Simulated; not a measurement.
# LaPt2: from a guess to a relaxed structure

Aim: relax a trial structure of LaPt2 and see where it ends.

Program: an electronic-structure code. Level of theory: DFT PBE, scalar-relativistic, plane waves, PAW. These are calculated values, not measurements.

### Step 1. The system as given

The structure is trigonal, space group P-3m1 (No. 164). Conventional cell: a = 3.625 Å, b = 3.625 Å, c = 6.087 Å, α = 90.00°, β = 90.00°, γ = 120.00°. La (site symmetry -3m) is surrounded by 6 Pt at 2.57 Å. Pt (site symmetry 3m) is surrounded by 3 La at 2.57 Å.

Coordinates:

```
CELL_PARAMETERS angstrom
3.62497 0.00000 0.00000
-1.81249 3.13932 0.00000
0.00000 0.00000 6.08726
ATOMIC_POSITIONS crystal
La 0.00000 0.00000 0.00000
Pt 0.66667 0.33333 0.75588
Pt 0.33333 0.66667 0.24412
```

A structure generator made this guess: species swapped into a database cell of ZrSe2 (P-3m1, No. 164), with La on the Zr sites and Pt on the Se sites. Lengths come from tabulated atomic sizes and are only a guess.

### Step 2. Probe: one point on a coarse mesh

input.yaml

```yaml
crystal:
  lattice:
    - [3.62497132, 0.0, 0.0]
    - [-1.81248566, 3.13931725, 0.0]
    - [0.0, 0.0, 6.08726089]
  atoms:
    - { symbol: La, position: [0.0, 0.0, 0.0] }
    - { symbol: Pt, position: [0.66666667, 0.33333333, 0.75588238] }
    - { symbol: Pt, position: [0.33333333, 0.66666667, 0.24411762] }
basis:
  ecutwfc: 420
kpoints:
  mp_grid: { grid: [6, 6, 4] }
hamiltonian:
  xc: pbe
scf:
  occupations: { method: gaussian, width: 0.1 }
  lower_state_search: "off"
output:
  forces: true
  stress: true
  eigenvalues: true
```

Launch:

```sh
dft run input.yaml --threads 1 --pin off --max-ram 2048MiB --backend cpu --events-out ev --progress --plain --runs-dir out
```

Output (excerpt; [...] marks lines left out):

```text
[...]
SCF converged after 7 iterations
Free energy (F): -31294.336238 eV
[...]
E sigma→0 (E₀):  -31294.331697 eV
Entropy (-TS):   -0.009081 eV (-3.027 meV/atom)
Fermi energy:    14.703249 eV
[...]
--- Forces (eV/Å), atoms counted from 1 ---
  atom   1  La     0.00000000     0.00000000     0.00000000
  atom   2  Pt    -0.00000000     0.00000000    -5.05935171
  atom   3  Pt     0.00000000    -0.00000000     5.05935171
[...]
--- Stress (GPa, compression-positive) ---
       26.318000       0.000000       0.000000
        0.000000      26.318000       0.000000
        0.000000       0.000000      24.007000
  P = ⅓ Tr σ = 25.5477 GPa (255.477 kbar)
--- Band table (eV; the first three rows and the last of 24) ---
[...]
```

It took 1.5 s on 1 thread of Intel Xeon 6975P-C (Granite Rapids), shared host; peak memory 0.39 GiB.

Read-out: pressure 25.5 GPa, largest force 5.06 eV/Å, gap on this mesh none (metal). A guess like this is first relaxed loosely on the coarse mesh.

### Step 3. A loose first relaxation

Changes to input.yaml since step 2:

```diff
@@ -22 +22,6 @@
   eigenvalues: true
+relax:
+  adjacent_minimum: "off"
+  f_tol: 0.04
+  max_steps: 70
+  cell: { stress_tol: 0.4 }
```

Launch:

```sh
dft run input.yaml --threads 1 --pin off --max-ram 2048MiB --backend cpu --events-out ev --progress --plain --runs-dir out
```

Output:

```text
Warning: RAYON_NUM_THREADS=1 ignored (pool sized by the plan → 1); use --threads N
Engine: dft, x86_64-unknown-linux-gnu
Pseudopotentials: kind: paw
Pseudopotential: La, paw, valence charge 11, recommended cutoff 420 eV (normal), La.paw
Pseudopotential: Pt, paw, valence charge 18, recommended cutoff 420 eV (normal), Pt.paw
Functional definition: PBE
  parameter kappa = 0.804
  parameter beta = 0.06672455060314922
  exchange = pbe_x(kappa = kappa, mu = beta*pi^2/3)
  correlation = pbe_c(beta = beta)
Crystal: 3 atoms, lattice volume = 69.273 Å³
Basis set: ecut = 420 eV, 1317 PW (Γ), exchange–correlation on 50×50×90 points (8 copies of the dense FFT grid, shifted against one another)
Bands: 29, of which v1, the nominal top of the filled ones, is band 24 counted from 1 (23 counted from 0)
Symmetry: 12 space group operations
Space group: P-3m1 (ITA 164), of the structure as read, at distance tolerance 4.1e-5 Å
k-points: 24 of 144
Non-local potential: La, projectors of the file, l = 0: 3, l = 1: 2, l = 2: 2, l = 3: 3
Non-local potential: Pt, projectors of the file, l = 0: 3, l = 1: 2, l = 2: 2, l = 3: 1
PAW form: soft (Blöchl's): semilocal exchange-correlation on the pseudo side does not see the compensation charge
PAW one-centre angular grid: La, 590 points (default); XC on 64 Gauss nodes
PAW one-centre angular grid: Pt, 590 points (default); XC on 64 Gauss nodes
Initial density: superposition of atomic densities (neutral atoms: chi_scale 0, normalization atom), corrected by the library's trained network
Initial wavefunctions: pseudopotential atomic-orbital guess
Functional: x = pbe(κ = 0.804, μ = 0.2195149727645171), c = pbe(β = 0.06672455060314922)
SCF iter   1: F=—  HF=-31294.339706 eV  |F-HF|=—  |Δ(HF+E_count)|=         —  Δρ=6.72e-3  dr2=6.05e-2  ethr=1.77e-3  ⟨swp⟩=4.6  Hψ=2821  notcnv=0
preconditioner: auto → LDOS  [insulator: Δε(μ)=0.109 eV  Ē_g=8.507 eV  σ=0.100 eV  W_gap=0.54  n_scr=22 (ndim 8)  ℏωp=24.0 eV  f_vac=0.011  D(μ)=1.71/eV (n_scr^D=10)  ε∞_Penn≈9.0  β→1.0]
SCF iter   2: F=—  HF=-31294.351225 eV  |F-HF|=—  |Δ(HF+E_count)|=   1.15e-2  Δρ=6.62e-3  dr2=8.71e-2  ethr=1.29e-4  ⟨swp⟩=2.0  Hψ=1433  notcnv=0  defer=26
SCF iter   3: F=—  HF=-31294.336821 eV  |F-HF|=—  |Δ(HF+E_count)|=   1.44e-2  Δρ=1.74e-3  dr2=4.12e-3  ethr=1.29e-4  ⟨swp⟩=2.0  Hψ=1041  notcnv=0  defer=26
SCF iter   4: F=—  HF=-31294.336270 eV  |F-HF|=—  |Δ(HF+E_count)|=   5.51e-4  Δρ=3.59e-4  dr2=1.41e-4  ethr=8.76e-6  ⟨swp⟩=2.0  Hψ=1168  notcnv=0  defer=26
SCF iter   5: F=—  HF=-31294.336250 eV  |F-HF|=—  |Δ(HF+E_count)|=   2.03e-5  Δρ=1.61e-4  dr2=1.63e-5  ethr=2.99e-7  ⟨swp⟩=2.3  Hψ=1198  notcnv=0  defer=26
SCF iter   6: F=—  HF=-31294.336238 eV  |F-HF|=—  |Δ(HF+E_count)|=   1.24e-5  Δρ=2.34e-5  dr2=2.93e-7  ethr=3.48e-8  ⟨swp⟩=2.3  Hψ=1204  notcnv=0  defer=10
SCF iter   7: F=-31294.336238 eV  HF=-31294.336238 eV  |F-HF|=1.14e-8  |Δ(HF+E_count)|=   2.34e-7  Δρ=5.41e-6  dr2=1.82e-8  ethr=2.13e-10  ⟨swp⟩=10.4  Hψ=3268  notcnv=0
SCF 1 converged in 7 iterations: F = -31294.336238 eV  dr2 = 1.82e-8
relax step   1: F+E_penalty+E_count = -31294.33623803 eV  Δ(F+E_penalty+E_count) = +0.000e0 eV  max|allowed force component| = 5.059e0 eV/Å  Δτ_max = 0.0000 Å  P = +25.548 GPa  Ω = 69.273 Å³  (7 SCF iters, dr2 threshold 1.00e-7 eV, accepted)
Crystal: 3 atoms, lattice volume = 73.974 Å³
Basis set: ecut = 420 eV, 1449 PW (Γ), exchange–correlation on 50×50×90 points (8 copies of the dense FFT grid, shifted against one another)
Initial density: handed on by an earlier stage of this run
Initial wavefunctions: those handed on with the density
iter 1 solved again at ethr=1.62e-3 eV; its pass at ethr=3.10e-3 eV (dr2=7.62e-1 eV) is discarded
SCF iter   1: F=—  HF=-31296.303049 eV  |F-HF|=—  |Δ(HF+E_count)|=         —  Δρ=2.57e-2  dr2=7.76e-1  ethr=1.62e-3  ⟨swp⟩=1.2  Hψ=4573  notcnv=0
preconditioner: auto → Kerker (q_TF=auto, 2.530 Å⁻¹)  [metal: Δε(μ)=0.015 eV  Ē_g=8.095 eV  σ=0.100 eV  W_gap=0.09  n_scr=22 (ndim 8)  ℏωp=23.2 eV  f_vac=0.006  D(μ)=2.45/eV (n_scr^D=22)]
SCF iter   2: F=—  HF=-31296.171536 eV  |F-HF|=—  |Δ(HF+E_count)|=   1.32e-1  Δρ=1.27e-2  dr2=1.03e-1  ethr=1.62e-3  ⟨swp⟩=4.0  Hψ=1406  notcnv=0  defer=8
SCF iter   3: F=—  HF=-31296.154087 eV  |F-HF|=—  |Δ(HF+E_count)|=   1.74e-2  Δρ=5.40e-3  dr2=2.70e-2  ethr=2.18e-4  ⟨swp⟩=2.5  Hψ=1185  notcnv=0  defer=13
SCF iter   4: F=—  HF=-31296.147743 eV  |F-HF|=—  |Δ(HF+E_count)|=   6.34e-3  Δρ=1.14e-3  dr2=2.96e-3  ethr=5.75e-5  ⟨swp⟩=3.0  Hψ=1293  notcnv=0  defer=13
SCF iter   5: F=—  HF=-31296.147471 eV  |F-HF|=—  |Δ(HF+E_count)|=   2.72e-4  Δρ=3.20e-4  dr2=1.23e-4  ethr=6.30e-6  ⟨swp⟩=2.2  Hψ=1078  notcnv=0  defer=13
SCF iter   6: F=—  HF=-31296.147478 eV  |F-HF|=—  |Δ(HF+E_count)|=   6.97e-6  Δρ=9.21e-5  dr2=8.44e-6  ethr=2.61e-7  ⟨swp⟩=2.1  Hψ=1132  notcnv=0  defer=15
SCF iter   7: F=—  HF=-31296.147485 eV  |F-HF|=—  |Δ(HF+E_count)|=   6.38e-6  Δρ=3.09e-5  dr2=1.04e-6  ethr=1.80e-8  ⟨swp⟩=2.0  Hψ=1168  notcnv=0  defer=15
SCF iter   8: F=—  HF=-31296.147485 eV  |F-HF|=—  |Δ(HF+E_count)|=   5.12e-7  Δρ=1.45e-5  dr2=3.06e-7  ethr=6.38e-10  ⟨swp⟩=10.2  Hψ=3543  notcnv=0
SCF iter   9: F=-31296.147485 eV  HF=-31296.147485 eV  |F-HF|=3.93e-9  |Δ(HF+E_count)|=   3.14e-8  Δρ=4.01e-6  dr2=1.57e-8  ethr=6.38e-10  ⟨swp⟩=5.4  Hψ=2893  notcnv=0
SCF 2 converged in 9 iterations: F = -31296.147485 eV  dr2 = 1.57e-8
relax step   2: F+E_penalty+E_count = -31296.14748525 eV  Δ(F+E_penalty+E_count) = -1.811e0 eV  max|allowed force component| = 2.221e0 eV/Å  Δτ_max = 0.1949 Å  P = +5.728 GPa  Ω = 73.974 Å³  energy of the carried Pulay correction = -1.067e-3 eV  (9 SCF iters, dr2 threshold 3.00e-7 eV, accepted)
Crystal: 3 atoms, lattice volume = 71.475 Å³
Basis set: ecut = 420 eV, 1389 PW (Γ), exchange–correlation on 50×50×90 points (8 copies of the dense FFT grid, shifted against one another)
iter 1 solved again at ethr=5.55e-4 eV; its pass at ethr=3.10e-3 eV (dr2=2.61e-1 eV) is discarded
SCF iter   1: F=—  HF=-31296.925703 eV  |F-HF|=—  |Δ(HF+E_count)|=         —  Δρ=1.91e-2  dr2=2.58e-1  ethr=5.55e-4  ⟨swp⟩=1.0  Hψ=4144  notcnv=0
preconditioner: auto → Kerker (q_TF=auto, 2.544 Å⁻¹)  [metal: Δε(μ)=0.050 eV  Ē_g=7.645 eV  σ=0.100 eV  W_gap=0.27  n_scr=22 (ndim 8)  ℏωp=23.7 eV  f_vac=0.000  D(μ)=3.15/eV (n_scr^D=22)]
SCF iter   2: F=—  HF=-31296.878150 eV  |F-HF|=—  |Δ(HF+E_count)|=   4.76e-2  Δρ=1.02e-2  dr2=6.97e-2  ethr=5.50e-4  ⟨swp⟩=2.1  Hψ=819  notcnv=0
SCF iter   3: F=—  HF=-31296.859378 eV  |F-HF|=—  |Δ(HF+E_count)|=   1.88e-2  Δρ=1.89e-3  dr2=3.13e-3  ethr=1.48e-4  ⟨swp⟩=2.5  Hψ=1193  notcnv=0
SCF iter   4: F=—  HF=-31296.858872 eV  |F-HF|=—  |Δ(HF+E_count)|=   5.06e-4  Δρ=7.48e-4  dr2=9.71e-4  ethr=6.67e-6  ⟨swp⟩=2.1  Hψ=1327  notcnv=0
SCF iter   5: F=—  HF=-31296.858765 eV  |F-HF|=—  |Δ(HF+E_count)|=   1.06e-4  Δρ=2.89e-4  dr2=8.63e-5  ethr=2.07e-6  ⟨swp⟩=2.3  Hψ=991  notcnv=0
SCF iter   6: F=—  HF=-31296.858728 eV  |F-HF|=—  |Δ(HF+E_count)|=   3.69e-5  Δρ=7.33e-5  dr2=6.74e-6  ethr=1.84e-7  ⟨swp⟩=2.4  Hψ=1242  notcnv=0
SCF iter   7: F=-31296.858729 eV  HF=-31296.858729 eV  |F-HF|=1.15e-7  |Δ(HF+E_count)|=   1.88e-7  Δρ=1.75e-5  dr2=2.31e-7  ethr=6.38e-10  ⟨swp⟩=6.0  Hψ=3793  notcnv=0
SCF 3 converged in 7 iterations: F = -31296.858729 eV  dr2 = 2.31e-7
relax step   3: F+E_penalty+E_count = -31296.85872876 eV  Δ(F+E_penalty+E_count) = -7.112e-1 eV  max|allowed force component| = 1.511e0 eV/Å  Δτ_max = 0.1909 Å  P = +0.581 GPa  Ω = 71.475 Å³  energy of the carried Pulay correction = -5.090e-4 eV  (7 SCF iters, dr2 threshold 3.00e-7 eV, accepted)
[... from here on, the SCF cycles and remarks between the steps are left out ...]
relax step   4: F+E_penalty+E_count = -31297.47163251 eV  Δ(F+E_penalty+E_count) = -6.129e-1 eV  max|allowed force component| = 8.962e-1 eV/Å  Δτ_max = 0.1772 Å  P = +0.001 GPa  Ω = 68.525 Å³  energy of the carried Pulay correction = +1.766e-4 eV  (7 SCF iters, dr2 threshold 3.00e-7 eV, accepted)
relax step   5: F+E_penalty+E_count = -31297.79882011 eV  Δ(F+E_penalty+E_count) = -3.272e-1 eV  max|allowed force component| = 1.100e-1 eV/Å  Δτ_max = 0.1098 Å  P = +2.764 GPa  Ω = 67.221 Å³  energy of the carried Pulay correction = +4.890e-4 eV  (6 SCF iters, dr2 threshold 3.00e-7 eV, accepted)
relax step   6: F+E_penalty+E_count = -31298.05578776 eV  Δ(F+E_penalty+E_count) = -2.570e-1 eV  max|allowed force component| = 3.183e-1 eV/Å  Δτ_max = 0.0250 Å  P = +1.082 GPa  Ω = 68.951 Å³  energy of the carried Pulay correction = +7.572e-5 eV  (7 SCF iters, dr2 threshold 3.00e-7 eV, accepted)
relax step   7: F+E_penalty+E_count = -31298.22571308 eV  Δ(F+E_penalty+E_count) = -1.699e-1 eV  max|allowed force component| = 2.402e-1 eV/Å  Δτ_max = 0.0603 Å  P = +1.237 GPa  Ω = 69.228 Å³  energy of the carried Pulay correction = +1.043e-5 eV  (8 SCF iters, dr2 threshold 3.00e-7 eV, accepted)
relax step   8: F+E_penalty+E_count = -31298.35594851 eV  Δ(F+E_penalty+E_count) = -1.302e-1 eV  max|allowed force component| = 3.505e-1 eV/Å  Δτ_max = 0.0734 Å  P = +0.670 GPa  Ω = 69.300 Å³  energy of the carried Pulay correction = -6.493e-6 eV  (8 SCF iters, dr2 threshold 3.00e-7 eV, accepted)
relax step   9: F+E_penalty+E_count = -31298.52016202 eV  Δ(F+E_penalty+E_count) = -1.642e-1 eV  max|allowed force component| = 5.659e-1 eV/Å  Δτ_max = 0.1752 Å  P = +0.562 GPa  Ω = 68.673 Å³  energy of the carried Pulay correction = +1.413e-4 eV  (8 SCF iters, dr2 threshold 3.00e-7 eV, accepted)
relax step  10: F+E_penalty+E_count = -31298.55931303 eV  Δ(F+E_penalty+E_count) = -3.915e-2 eV  max|allowed force component| = 8.860e-1 eV/Å  Δτ_max = 0.1476 Å  P = -5.314 GPa  Ω = 68.934 Å³  energy of the carried Pulay correction = +7.972e-5 eV  (8 SCF iters, dr2 threshold 3.00e-7 eV, accepted)
relax step  11: F+E_penalty+E_count = -31298.75764250 eV  Δ(F+E_penalty+E_count) = -1.983e-1 eV  max|allowed force component| = 3.970e-1 eV/Å  Δτ_max = 0.2000 Å  P = +1.647 GPa  Ω = 66.313 Å³  energy of the carried Pulay correction = +7.100e-4 eV  (8 SCF iters, dr2 threshold 3.00e-7 eV, accepted)
relax step  12: F+E_penalty+E_count = -31298.83224054 eV  Δ(F+E_penalty+E_count) = -7.460e-2 eV  max|allowed force component| = 7.765e-3 eV/Å  Δτ_max = 0.1941 Å  P = -2.050 GPa  Ω = 69.954 Å³  energy of the carried Pulay correction = -1.592e-4 eV  (7 SCF iters, dr2 threshold 3.00e-7 eV, accepted)
relax step  13: F+E_penalty+E_count = -31298.84188302 eV  Δ(F+E_penalty+E_count) = -9.642e-3 eV  max|allowed force component| = 1.592e-3 eV/Å  Δτ_max = 0.0073 Å  P = -0.294 GPa  Ω = 68.676 Å³  energy of the carried Pulay correction = +1.407e-4 eV  (6 SCF iters, dr2 threshold 3.00e-7 eV, accepted)
relax step  14: F+E_penalty+E_count = -31298.84208827 eV  Δ(F+E_penalty+E_count) = -2.052e-4 eV  max|allowed force component| = 9.396e-4 eV/Å  Δτ_max = 0.0008 Å  P = -0.024 GPa  Ω = 68.613 Å³  energy of the carried Pulay correction = +1.557e-4 eV  (5 SCF iters, dr2 threshold 3.00e-7 eV, accepted)
relax step  15: F+E_penalty+E_count = -31299.01694521 eV  Δ(F+E_penalty+E_count) = -1.749e-1 eV  max|allowed force component| = 1.002e-3 eV/Å  Δτ_max = 0.0000 Å  P = +3.818 GPa  Ω = 68.613 Å³  stress off target by 5.64e0 GPa  SCF on the basis re-selected at this cell (its energy is not comparable with the rows above)  (8 SCF iters)
relax step  16: F+E_penalty+E_count = -31299.06288828 eV  Δ(F+E_penalty+E_count) = -4.594e-2 eV  max|allowed force component| = 9.480e-5 eV/Å  Δτ_max = 0.0011 Å  P = +1.387 GPa  Ω = 69.429 Å³  energy of the carried Pulay correction = -3.136e-4 eV  (6 SCF iters, dr2 threshold 3.00e-7 eV, accepted)
relax step  17: F+E_penalty+E_count = -31299.07219105 eV  Δ(F+E_penalty+E_count) = -9.303e-3 eV  max|allowed force component| = 3.404e-5 eV/Å  Δτ_max = 0.0001 Å  P = +0.103 GPa  Ω = 69.777 Å³  energy of the carried Pulay correction = -4.818e-4 eV  (6 SCF iters, dr2 threshold 3.00e-7 eV, accepted)
Basis set: ecut = 420 eV, 1351 PW (Γ), exchange–correlation on 64×64×54 points (8 copies of the dense FFT grid, shifted against one another)
iter 1 solved again at ethr=7.15e-8 eV; its pass at ethr=3.10e-3 eV (dr2=3.36e-5 eV) is discarded
SCF iter   1: F=—  HF=-31299.072534 eV  |F-HF|=—  |Δ(HF+E_count)|=         —  Δρ=8.86e-5  dr2=7.54e-7  ethr=7.15e-8  ⟨swp⟩=4.0  Hψ=4638  notcnv=0
preconditioner: auto → Kerker (q_TF=auto, 2.554 Å⁻¹)  [metal: Δε(μ)=0.017 eV  Ē_g=7.379 eV  σ=0.100 eV  W_gap=0.09  n_scr=20 (ndim 8)  ℏωp=23.9 eV  f_vac=0.000  D(μ)=4.96/eV (n_scr^D=58)]
SCF iter   2: F=—  HF=-31299.072574 eV  |F-HF|=—  |Δ(HF+E_count)|=   4.02e-5  Δρ=4.37e-5  dr2=1.66e-7  ethr=1.60e-9  ⟨swp⟩=2.5  Hψ=1239  notcnv=0
SCF iter   3: F=—  HF=-31299.072576 eV  |F-HF|=—  |Δ(HF+E_count)|=   2.05e-6  Δρ=4.83e-6  dr2=6.97e-9  ethr=3.52e-10  ⟨swp⟩=2.0  Hψ=1246  notcnv=0
SCF iter   4: F=—  HF=-31299.072576 eV  |F-HF|=—  |Δ(HF+E_count)|=   1.30e-8  Δρ=2.04e-6  dr2=4.62e-9  ethr=4.09e-12  ⟨swp⟩=6.1  Hψ=2747  notcnv=0
SCF iter   5: F=-31299.072576 eV  HF=-31299.072576 eV  |F-HF|=5.82e-11  |Δ(HF+E_count)|=  3.89e-10  Δρ=4.84e-7  dr2=3.36e-10  ethr=4.09e-12  ⟨swp⟩=3.0  Hψ=2532  notcnv=0
SCF 18 converged in 5 iterations: F = -31299.072576 eV  dr2 = 3.36e-10
relax step  18: F+E_penalty+E_count = -31299.07257602 eV  Δ(F+E_penalty+E_count) = -3.850e-4 eV  max|allowed force component| = 3.355e-5 eV/Å  Δτ_max = 0.0000 Å  P = +0.094 GPa  Ω = 69.777 Å³  stress off target by 1.22e-1 GPa  SCF on the basis re-selected at this cell (its energy is not comparable with the rows above)  (5 SCF iters)
basis re-selected at this cell: Δ(F+E_penalty+E_count) = -3.850e-4 eV, ΔP = -0.009 GPa vs the last step (what re-selecting the basis moved, of the pressure what is left beyond the Pulay correction that the steps carried, after the strain that the cell walked since its last selection, with what the two solves' SCF thresholds leave and, on support functions, any second-order correction that the steps lacked; it is no measure of the basis error at this ecutwfc). The dense FFT grid was sized anew with the basis: this SCF ran on 32×32×27 points, the steps before it on 30×30×30, so part of this shift can come from that change (see relax.cell in the input reference). This SCF's stress stands 1.22e-1 GPa from its target on what of the cell is left free (relax.cell.stress_tol is 4.00e-1 GPa) and its largest allowed force component is 3.35e-5 eV/Å (relax.f_tol is 4.00e-2 eV/Å): within both
SCF converged after 5 iterations
Free energy (F): -31299.072576 eV
Harris-Foulkes:  -31299.072576 eV  (|F-HF|=5.82e-11)
Internal energy: -31299.047792 eV  (E = F + TS)
E sigma→0 (E₀):  -31299.060184 eV
Entropy (-TS):   -0.024784 eV (-8.261 meV/atom)
Fermi energy:    15.831672 eV
--- Per-component energies (eV) ---
  E_band       = -518.153400
  E_kinetic    = 1469.552901
  E_local      = -4843.532810  (includes V_loc(G=0)·N_el)
  E_nonlocal   = 496.346598
  E_hartree    = 1879.214242
  E_xc         = -663.391235
  E_vxc        = -753.629204  (∫ρ·V_xc dr)
  E_paw        = -24326.529094  (= ΣΔE_a)
  E_vpaw       = -645.319441  (= ΣTr[D̂ρ^β])
  E_aug_tail   = 0.000381  (compensation charges beyond the density's cutoff)
  E_ewald      = -5310.708776
  E_smearing   = -0.024784  (= −TS)
  E_closure    = -0.000000  (closes the sum)
  Σ components = -31299.072576   (vs F -31299.072576, Δ=0.00e0)
--- Forces (eV/Å), atoms counted from 1 ---
  atom   1  La     0.00000000    -0.00000000     0.00000000
  atom   2  Pt     0.00000000     0.00000000     0.00003355
  atom   3  Pt    -0.00000000     0.00000000    -0.00003355
  max |Σ_I F_I| component: 9.25e-18 eV/Å
--- Stress (GPa, compression-positive) ---
        0.121574       0.000000      -0.000000
       -0.000000       0.121574      -0.000000
       -0.000000      -0.000000       0.039645
  P = ⅓ Tr σ = 0.0943 GPa (0.943 kbar)
--- Band table (eV; the first three rows and the last of 24) ---
  k-point 0: bands = ["-82.4349", "-82.3944", "-36.8920", "-36.8920", "-36.5684", "-36.5684", "-36.5329", "-36.4620", "-16.9854", "-0.6416", "-0.6416", "-0.4756", "8.5773", "11.1507", "12.1346", "12.1346", "12.2462", "12.2462", "12.5417", "12.5417", "13.3237", "13.7127", "13.7127", "16.5163", "16.5163", "17.2651", "17.5618", "17.7247", "17.8516"]
  k-point 1: bands = ["-82.4349", "-82.3944", "-36.8919", "-36.8919", "-36.5683", "-36.5683", "-36.5344", "-36.4632", "-16.9647", "-0.7935", "-0.6139", "-0.6139", "9.2960", "11.7007", "11.7007", "11.7028", "12.0873", "12.0873", "12.3473", "12.3473", "13.8278", "14.0133", "14.0133", "16.5576", "17.1678", "17.1678", "17.5761", "17.6118", "17.8560"]
  k-point 2: bands = ["-82.4349", "-82.3944", "-36.8917", "-36.8917", "-36.5682", "-36.5682", "-36.5359", "-36.4643", "-16.9438", "-1.0835", "-0.5858", "-0.5858", "10.0479", "11.4087", "11.4087", "11.7533", "11.7533", "12.3697", "12.3697", "13.5623", "13.5635", "14.1892", "14.1892", "14.4791", "17.3987", "17.4520", "17.4520", "17.7089", "17.8605"]
  k-point 23: bands = ["-82.4147", "-82.4147", "-36.9269", "-36.7311", "-36.7311", "-36.5322", "-36.5001", "-36.5001", "-16.9329", "-0.9714", "-0.7330", "-0.7330", "10.7606", "10.9257", "10.9257", "11.3014", "12.8454", "12.8454", "13.3736", "13.3736", "13.9438", "13.9438", "14.5013", "15.8354", "16.2927", "16.2927", "17.5410", "17.6882", "17.7318"]
--- Relaxed structure (16 steps of the walk, 16 accepted, 2 SCFs on fresh bases) ---
  F+E_penalty+E_count = -31299.07257602 eV   max|allowed force component| = 3.355e-5 eV/Å   (the final SCF, on the basis selected at the relaxed cell)
  cell:  # Å, volume = 69.7767 Å³
    - [4.515011636006432, -2.408471824585671e-33, -2.8219395678556824e-17]
    - [-2.257505818003216, 3.9101147751639087, 1.4109697839278412e-17]
    - [-4.7387636623807267e-17, -7.612206615411196e-34, 3.9524090341219305]
  atoms:
    - { symbol: La, position: [-4.504293103465575e-34, 2.9012817018480946e-34, -1.1399041423222504e-18] }
    - { symbol: Pt, position: [0.6666666666666664, 0.3333333333333332, 0.4999939550324345] }
    - { symbol: Pt, position: [0.3333333333333332, 0.6666666666666664, 0.5000060449675653] }
```

Wall time 31 s (1 thread of Intel Xeon 6975P-C (Granite Rapids), shared host); peak memory 0.43 GiB.

The steps of the relaxation:

```
step  E - E(step 1) (eV/cell)  largest force component (eV/Å)  pressure (GPa)  volume (Å³)
   1                   0.0000                          5.0594           25.55        69.27
   2                  -1.8112                          2.2207            5.73        73.97
   3                  -2.5225                          1.5110            0.58        71.48
   4                  -3.1354                          0.8962            0.00        68.52
   5                  -3.4626                          0.1100            2.76        67.22
   6                  -3.7196                          0.3183            1.08        68.95
   7                  -3.8895                          0.2402            1.24        69.23
   8                  -4.0197                          0.3505            0.67        69.30
   9                  -4.1839                          0.5659            0.56        68.67
  10                  -4.2231                          0.8860           -5.31        68.93
  11                  -4.4214                          0.3970            1.65        66.31
  12                  -4.4960                          0.0078           -2.05        69.95
  13                  -4.5056                          0.0016           -0.29        68.68
  14                  -4.5059                          0.0009           -0.02        68.61
  15                  -4.6807                          0.0010            3.82        68.61
  16                  -4.7267                          0.0001            1.39        69.43
  17                  -4.7360                          0.0000            0.10        69.78
  18                  -4.7363                          0.0000            0.09        69.78
```

Step 1 is the start. Steps 15, 18 each repeat the geometry before them on a plane-wave basis chosen anew, so the energy can jump there without any move.

|  | before | after | change |
| --- | --- | --- | --- |
| a (Å) | 3.625 | 4.515 | +24.6 % |
| b (Å) | 3.625 | 4.515 | +24.6 % |
| c (Å) | 6.087 | 3.952 | -35.1 % |
| volume (Å³/atom) | 23.09 | 23.26 | +0.7 % |
| shortest distance (Å) | 2.567 | 2.607 | +1.6 % |
| space group (0.01 Å) | P-3m1 | P6/mmm | changed |

(Part 1 of 2 ends here.)
